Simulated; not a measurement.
# FeRu (P-6m2): convergence with smearing width

Aim: find how far smearing width must go before the results for FeRu settle, at r2SCAN. This setting moves, with any that are tied to it; all else stays.

All numbers are computed with an electronic-structure code; they aren't measurements. Logs are shortened: lines on timing, memory, paths and dates and some standing lists are left out, and cuts for length are marked.

## (1) The crystal as given

It takes space group P-6m2 (No. 187, hexagonal). Conventional cell: a = 2.643 Å, b = 2.643 Å, c = 4.070 Å, α = 90.00°, β = 90.00°, γ = 120.00°. Around Ru (site symmetry -6m2) lie 6 Fe at 2.54 Å and 6 Ru at 2.64 Å. Around Fe (site symmetry -6m2) lie 6 Ru at 2.54 Å and 6 Fe at 2.64 Å.

The cell comes from a database or a generator and needn't be the stable form of this composition.

## (2) With smearing width 0.3 eV

The input, input.yaml:

```yaml
crystal:
  lattice:
    - [2.6428014205, 0.0, 0.0]
    - [-1.3214007102, 2.2887331673, 0.0]
    - [0.0, 0.0, 4.070227]
  atoms:
    - { symbol: Ru, position: [0.6666666667, 0.3333333333, 0.0], spin: 1.0 }
    - { symbol: Fe, position: [0.0, 0.0, 0.5], spin: 3.0 }
hamiltonian:
  xc: r2scan
  pseudopotentials: { kind: paw }
magnetization:
  spin_polarized: true
kpoints:
  mp_grid: { grid: [10, 10, 6] }
scf:
  occupations: { method: fermi_dirac, width: 0.3 }
output:
  forces: true
  stress: true
  eigenvalues: true
```

Potentials or basis: built-in PAW.

The run is started by

```
$ dft run input.yaml --threads 2 --pin off --max-ram 5632MiB --backend cpu --events-out ev --progress --plain --runs-dir out
```

The program printed:

```text
Warning: RAYON_NUM_THREADS=2 ignored (pool sized by the plan → 2); use --threads N
band count auto-derived: 23 (N_el = 32.0; filled up to band 16; 22 by the electrons, moments and atoms)
Engine: dft, aarch64-unknown-linux-gnu
Pseudopotentials: kind: paw
Pseudopotential: Ru, paw, valence charge 16, recommended cutoff 500 eV (meta_gga), Ru.paw
Pseudopotential: Fe, paw, valence charge 16, recommended cutoff 500 eV (meta_gga), Fe.paw
Functional definition: r2SCAN
  parameter k0 = 0.174
  parameter k1 = 0.065
  parameter a1 = 4.9479
  exchange = r2scan_x(k0 = k0, k1 = k1, a1 = a1)
  correlation = r2scan_c
Crystal: 2 atoms, lattice volume = 24.619 Å³
Basis set: ecut = 500 eV, 627 PW (Γ), exchange–correlation on 80×80×120 points (64 copies of the dense FFT grid, shifted against one another)
Bands: 23, of which v1, the nominal top of the filled ones, is band 16 counted from 1 (15 counted from 0)
Symmetry: 12 space group operations
Space group: P-6m2 (ITA 187), of the structure as read, at distance tolerance 2.9e-5 Å
Magnetic group: BNS 187.209 (UNI 1439), of the structure as read, at distance tolerance 2.9e-5 Å
k-points: 56 of 600 (time reversal used)
Non-local potential: Ru, projectors of the file, l = 0: 3, l = 1: 2, l = 2: 2, l = 3: 1
Non-local potential: Fe, projectors of the file, l = 0: 3, l = 1: 2, l = 2: 3, l = 3: 1
PAW form: soft (Blöchl's): semilocal exchange-correlation on the pseudo side does not see the compensation charge
PAW frozen core: Ru, regenerated for the run's functional (the file was generated under x = pbe(κ = 0.804, μ = 0.2195149727645171), c = pbe(β = 0.06672455060314922))
PAW frozen core: Fe, regenerated for the run's functional (the file was generated under x = pbe(κ = 0.804, μ = 0.2195149727645171), c = pbe(β = 0.06672455060314922))
PAW one-centre angular grid: Ru, 590 points (default); XC on 160 Gauss nodes
PAW one-centre angular grid: Fe, 590 points (default); XC on 160 Gauss nodes
Initial density: superposition of atomic densities (chi_scale 0.1, normalization cell)
Starting moments: Σ|m| = 4 μB on 2 of 2 sites
Initial wavefunctions: pseudopotential atomic-orbital guess
Functional: x = r2scan, c = r2scan; τ floored in thin density (d = 2e-4 eV/Å³)
SCF iter   1: F=—  HF=-10376.781235 eV  |F-HF|=—  |Δ(HF+E_count)|=         —  Δρ=6.25e-2 (↑6.25e-2 ↓5.42e-2)  dr2=3.24e0  dr2_τ=3.50e-2  dr2_m=9.55e-2  M=3.200 μB ∫|m|=3.249 μB  β_m=1.00  ethr=3.10e-3  ⟨swp⟩=4.2  Hψ=9513  notcnv=0
Mixer restart at iter 1: flushing history
preconditioner: auto → none  [metal: Δε(μ)=0.004 eV  Ē_g=10.385 eV  σ=0.300 eV  W_gap=0.00  n_scr=8 (ndim 8)  ℏωp=29.9 eV  f_vac=0.000  D(μ)=2.60/eV (n_scr^D=34)  sad-step TF]
SCF iter   2: F=—  HF=-10376.065677 eV  |F-HF|=—  |Δ(HF+E_count)|=   7.16e-1  Δρ=3.51e-2 (↑3.51e-2 ↓3.35e-2)  dr2=1.52e0  dr2_τ=9.65e-3  dr2_m=8.77e-3  M=3.011 μB ∫|m|=3.171 μB  β_m=1.00  ethr=3.10e-3  ⟨swp⟩=2.4  Hψ=4414  notcnv=0  κ⁻¹=1.0e0(r=1)
SCF iter   3: F=—  HF=-10376.211058 eV  |F-HF|=—  |Δ(HF+E_count)|=   1.45e-1  Δρ=1.93e-2 (↑1.93e-2 ↓1.58e-2)  dr2=2.79e-1  dr2_τ=7.25e-3  dr2_m=3.27e-3  M=2.895 μB ∫|m|=3.132 μB  β_m=1.00  ethr=3.10e-3  ⟨swp⟩=2.4  Hψ=4631  notcnv=0  κ⁻¹=1.8e-1(r=2)
[... 13 lines left out ...]
SCF iter  16: F=—  HF=-10376.379987 eV  |F-HF|=—  |Δ(HF+E_count)|=   4.20e-7  Δρ=4.74e-6 (↑3.40e-6 ↓4.74e-6)  dr2=5.93e-9  dr2_τ=8.88e-11  dr2_m=1.93e-9  M=2.330 μB ∫|m|=2.873 μB  β_m=1.00  ethr=4.39e-11  ⟨swp⟩=2.0  Hψ=4616  notcnv=0  κ⁻¹=3.5e-6(r=8)
SCF iter  17: F=—  HF=-10376.379987 eV  |F-HF|=—  |Δ(HF+E_count)|=   1.37e-7  Δρ=1.32e-6 (↑8.63e-7 ↓1.32e-6)  dr2=2.16e-10  dr2_τ=7.42e-12  dr2_m=6.48e-11  M=2.330 μB ∫|m|=2.873 μB  β_m=1.00  ethr=1.85e-11  ⟨swp⟩=2.1  Hψ=4668  notcnv=0  κ⁻¹=1.5e-6(r=8)
SCF iter  18: F=-10376.379987 eV  HF=-10376.379987 eV  |F-HF|=2.00e-11  |Δ(HF+E_count)|=  6.46e-10  Δρ=1.67e-6 (↑1.37e-6 ↓1.67e-6)  dr2=1.04e-9  dr2_τ=3.49e-11  dr2_m=2.60e-10  M=2.330 μB ∫|m|=2.873 μB  ethr=1.00e-12  ⟨swp⟩=1.0  Hψ=7628  notcnv=0
SCF 1 converged in 18 iterations: F = -10376.379987 eV  dr2 = 1.04e-9
this state was not tested for a lower state beside it, because the mixer in use, unlike msr1, does not test its closes by its own steps (another_mixer; see scf.mixing.algorithm and scf.lower_state_search)
SCF converged after 18 iterations
Magnetization: 2.3297 μB (17.1648 up, 14.8352 down)
Absolute magnetization: 2.8771 μB (∫|ρ↑−ρ↓|, with the PAW one-centre terms)
Spin contamination: 0.3413 ħ² per cell (⟨S²⟩ above its minimum at these occupations)
Per-site moments (μB) at R_I (Å): [(-0.13466065284411638, 1.0492284412633195), (2.553215068486138, 1.0492284412633195)]
Free energy (F): -10376.379987 eV
Harris-Foulkes:  -10376.379987 eV  (|F-HF|=2.00e-11)
Internal energy: -10375.666536 eV  (E = F + TS)
E sigma→0 (E₀):  -10376.023262 eV
Entropy (-TS):   -0.713451 eV (-356.726 meV/atom)
Fermi energy:    21.679285 eV
--- Per-component energies (eV) ---
  E_band       = -284.252175
  E_kinetic    = 866.261380
  E_local      = -3324.160406  (includes V_loc(G=0)·N_el)
  E_nonlocal   = 566.545392
  E_hartree    = 1281.070279
  E_xc         = -297.966382
  E_vxc        = -435.866096  (∫ρ·V_xc dr)
  E_paw        = -4857.973857  (= ΣΔE_a)
  E_vpaw       = -550.173087  (= ΣTr[D̂ρ^β])
  E_aug_tail   = 0.000354  (compensation charges beyond the density's cutoff)
  E_vtau       = 30.998341  (kinetic-family band-sum trace: ∫τ·v_τ [+ j·A + Jᵃ·Aᵃ] dr)
  E_ewald      = -4608.842864
  E_core_change = -0.600431  (= ΣΔE_core)
  E_smearing   = -0.713451  (= −TS)
  E_closure    = 0.000000  (closes the sum)
  Σ components = -10376.379987   (vs F -10376.379987, Δ=0.00e0)
--- Forces (eV/Å), atoms counted from 1 ---
  atom   1  Ru     0.00000000    -0.00000000     0.00000000
  atom   2  Fe     0.00000000     0.00000000     0.00000000
  max |Σ_I F_I| component: 2.78e-17 eV/Å
--- Stress (GPa, compression-positive) ---
       10.088611       0.000000       0.000000
        0.000000      10.088611       0.000000
        0.000000       0.000000      15.829841
  P = ⅓ Tr σ = 12.0024 GPa (120.024 kbar)
--- Band table (eV; the first three rows and the last of 112) ---
  k-point 0 ↑: bands = ["-70.7326", "-53.3181", "-35.4558", "-35.3088", "-35.3088", "-22.4840", "-22.0131", "-22.0131", "12.8126", "15.3462", "18.4149", "18.4149", "18.7690", "19.1454", "19.1454", "19.4361", "19.4361", "22.4839", "22.4839", "22.6687", "31.2378", "38.0699", "43.0333"]
  k-point 1 ↑: bands = ["-70.7326", "-53.3184", "-35.4534", "-35.3088", "-35.3088", "-22.4910", "-22.0131", "-22.0131", "13.1407", "15.4190", "18.3236", "18.3236", "18.6433", "18.9286", "18.9286", "19.7773", "19.7773", "21.6133", "22.4843", "22.4843", "32.5742", "37.9296", "41.8237"]
  k-point 2 ↑: bands = ["-70.7325", "-53.3189", "-35.4485", "-35.3087", "-35.3087", "-22.5050", "-22.0134", "-22.0134", "14.0313", "15.4994", "18.2369", "18.2369", "18.3696", "18.6300", "18.6300", "19.7552", "20.2653", "20.2653", "22.4460", "22.4460", "35.0963", "37.7822", "40.9060"]
  k-point 55 ↓: bands = ["-66.8859", "-53.2563", "-31.7297", "-31.6513", "-31.6048", "-22.8822", "-22.6967", "-22.5058", "16.7165", "17.8016", "18.0179", "18.6189", "19.0651", "20.3872", "21.6747", "22.0390", "23.6723", "23.7931", "27.6252", "29.7187", "31.2448", "33.4667", "33.6068"]
```

Run time: 13 s. Hardware: 2 threads of Arm Neoverse V2, shared host; peak memory 0.42 GiB.

Results:

| Property | Result |
| --- | --- |
| Free energy | -10376.3800 eV |
| Pressure | 12.0 GPa |
| Band gap on the k mesh | none (metal or under the smearing width) |
| Net moment | 2.33 μB per cell |
| Absolute moment | 2.88 μB per cell |
| Site moments | Ru -0.13; Fe +2.55 μB |

## (3) With smearing width 0.2 eV

Changes to input.yaml since step 2:

```diff
@@ -16,3 +16,3 @@
 scf:
-  occupations: { method: fermi_dirac, width: 0.3 }
+  occupations: { method: fermi_dirac, width: 0.2 }
 output:
```

Potentials or basis: built-in PAW.

The run is started by

```
$ dft run input.yaml --threads 2 --pin off --max-ram 5632MiB --backend cpu --events-out ev --progress --plain --runs-dir out
```

Wall time 13 s (2 threads of Arm Neoverse V2, shared host); peak memory 0.42 GiB.

Results:

```yaml
Free_energy: -10376.1779 eV
Pressure: 10.5 GPa
Band_gap_on_the_k_mesh: none (metal or under the smearing width)
Net_moment: 2.24 μB per cell
Absolute_moment: 2.94 μB per cell
Site_moments: Ru -0.22; Fe +2.55 μB
```

## (4) With smearing width 0.15 eV

Changes to input.yaml since step 3:

```diff
@@ -16,3 +16,3 @@
 scf:
-  occupations: { method: fermi_dirac, width: 0.2 }
+  occupations: { method: fermi_dirac, width: 0.15 }
 output:
```

The run is started by

```
$ dft run input.yaml --threads 2 --pin off --max-ram 5632MiB --backend cpu --events-out ev --progress --plain --runs-dir out
```

Run time: 14 s. Hardware: 2 threads of Arm Neoverse V2, shared host; peak memory 0.42 GiB.

Results:

* Free energy: -10376.1046 eV
* Pressure: 9.5 GPa
* Band gap on the k mesh: none (metal or under the smearing width)
* Net moment: 2.15 μB per cell
* Absolute moment: 2.95 μB per cell
* Site moments: Ru -0.27; Fe +2.53 μB

## (5) With smearing width 0.1 eV

Changes to input.yaml since step 4:

```diff
@@ -16,3 +16,3 @@
 scf:
-  occupations: { method: fermi_dirac, width: 0.15 }
+  occupations: { method: fermi_dirac, width: 0.1 }
 output:
```

The run is started by

```
$ dft run input.yaml --threads 2 --pin off --max-ram 5632MiB --backend cpu --events-out ev --progress --plain --runs-dir out
```

Wall time 14 s (2 threads of Arm Neoverse V2, shared host); peak memory 0.42 GiB.

What came out:

| Item | Value |
| --- | --- |
| Free energy | -10376.0511 eV |
| Pressure | 8.4 GPa |
| Band gap on the k mesh | none (metal or under the smearing width) |
| Net moment | 2.03 μB per cell |
| Absolute moment | 2.98 μB per cell |
| Site moments | Ru -0.34; Fe +2.49 μB |

## (6) With smearing width 0.05 eV

Changes to input.yaml since step 5:

```diff
@@ -16,3 +16,3 @@
 scf:
-  occupations: { method: fermi_dirac, width: 0.1 }
+  occupations: { method: fermi_dirac, width: 0.05 }
 output:
```

Potentials or basis: built-in PAW.

The run is started by

```
$ dft run input.yaml --threads 2 --pin off --max-ram 5632MiB --backend cpu --events-out ev --progress --plain --runs-dir out
```

Run time: 14 s. Hardware: 2 threads of Arm Neoverse V2, shared host; peak memory 0.42 GiB.

The run converged. Its results:

* Free energy: -10376.0202 eV
* Pressure: 7.5 GPa
* Band gap on the k mesh: none (metal or under the smearing width)
* Net moment: 1.91 μB per cell
* Absolute moment: 3.01 μB per cell
* Site moments: Ru -0.42; Fe +2.45 μB

## (7) With smearing width 0.025 eV

Changes to input.yaml since step 6:

```diff
@@ -16,3 +16,3 @@
 scf:
-  occupations: { method: fermi_dirac, width: 0.05 }
+  occupations: { method: fermi_dirac, width: 0.025 }
 output:
```

The run is started by

```
$ dft run input.yaml --threads 2 --pin off --max-ram 5632MiB --backend cpu --events-out ev --progress --plain --runs-dir out
```

It took 14 s on 2 threads of Arm Neoverse V2, shared host; peak memory 0.42 GiB.

It converged, with:

| Quantity | Value |
| --- | --- |
| Free energy | -10376.0138 eV |
| Pressure | 7.3 GPa |
| Band gap on the k mesh | none (metal or under the smearing width) |
| Net moment | 1.88 μB per cell |
| Absolute moment | 3.01 μB per cell |
| Site moments | Ru -0.43; Fe +2.43 μB |

## (8) With smearing width 0.01 eV

Changes to input.yaml since step 7:

```diff
@@ -16,3 +16,3 @@
 scf:
-  occupations: { method: fermi_dirac, width: 0.025 }
+  occupations: { method: fermi_dirac, width: 0.01 }
 output:
```

The run is started by

```
$ dft run input.yaml --threads 2 --pin off --max-ram 5632MiB --backend cpu --events-out ev --progress --plain --runs-dir out
```

It took 14 s on 2 threads of Arm Neoverse V2, shared host; peak memory 0.41 GiB.

The run converged. Its results:

```yaml
Free_energy: -10376.0122 eV
Pressure: 7.1 GPa
Band_gap_on_the_k_mesh: none (metal or under the smearing width)
Net_moment: 1.89 μB per cell
Absolute_moment: 3.00 μB per cell
Site_moments: Ru -0.42; Fe +2.43 μB
```

## (9) With smearing width 0.005 eV

Changes to input.yaml since step 8:

```diff
@@ -16,3 +16,3 @@
 scf:
-  occupations: { method: fermi_dirac, width: 0.01 }
+  occupations: { method: fermi_dirac, width: 0.005 }
 output:
```

Potentials or basis: built-in PAW.

The run is started by

```
$ dft run input.yaml --threads 2 --pin off --max-ram 5632MiB --backend cpu --events-out ev --progress --plain --runs-dir out
```

Wall time 13 s (2 threads of Arm Neoverse V2, shared host); peak memory 0.42 GiB.

It converged, with:

* Free energy: -10376.0120 eV
* Pressure: 7.1 GPa
* Band gap on the k mesh: none (metal or under the smearing width)
* Net moment: 1.89 μB per cell
* Absolute moment: 2.99 μB per cell
* Site moments: Ru -0.42; Fe +2.43 μB

## (10) Result

```csv
smearing width,"energy less the tightest run, at zero smearing (meV/atom)",pressure (GPa),absolute moment (μB),SCF cycles,CPU time (s),peak memory (GiB)
0.3 eV,-5.67,12.00,2.88,18,24,0.42
0.2 eV,-0.17,10.47,2.94,18,25,0.42
0.15 eV,1.47,9.53,2.95,18,27,0.42
0.1 eV,1.85,8.45,2.98,18,28,0.42
0.05 eV,0.49,7.50,3.01,18,28,0.42
0.025 eV,0.05,7.26,3.01,17,27,0.42
0.01 eV,0.01,7.12,3.00,17,26,0.41
0.005 eV,0.00,7.08,2.99,17,26,0.42
```

Against the tightest run, the energy stays within 1 meV/atom from 0.05 eV on; the pressure stays within 0.1 GPa from 0.01 eV on; the absolute moment stays within 0.02 μB from 0.1 eV on. Narrower smearing needs a denser k mesh, so at a fixed mesh the narrowest width isn't the most accurate. The tightest run that finished is the yardstick and may itself not be fully converged.

Caveats: the magnetic or orbital state may not be the lowest; the PAW data sets come from PBE, with cores solved anew for the run's functional, which leaves a small shift of forces and pressure; the starting moments weren't kept.
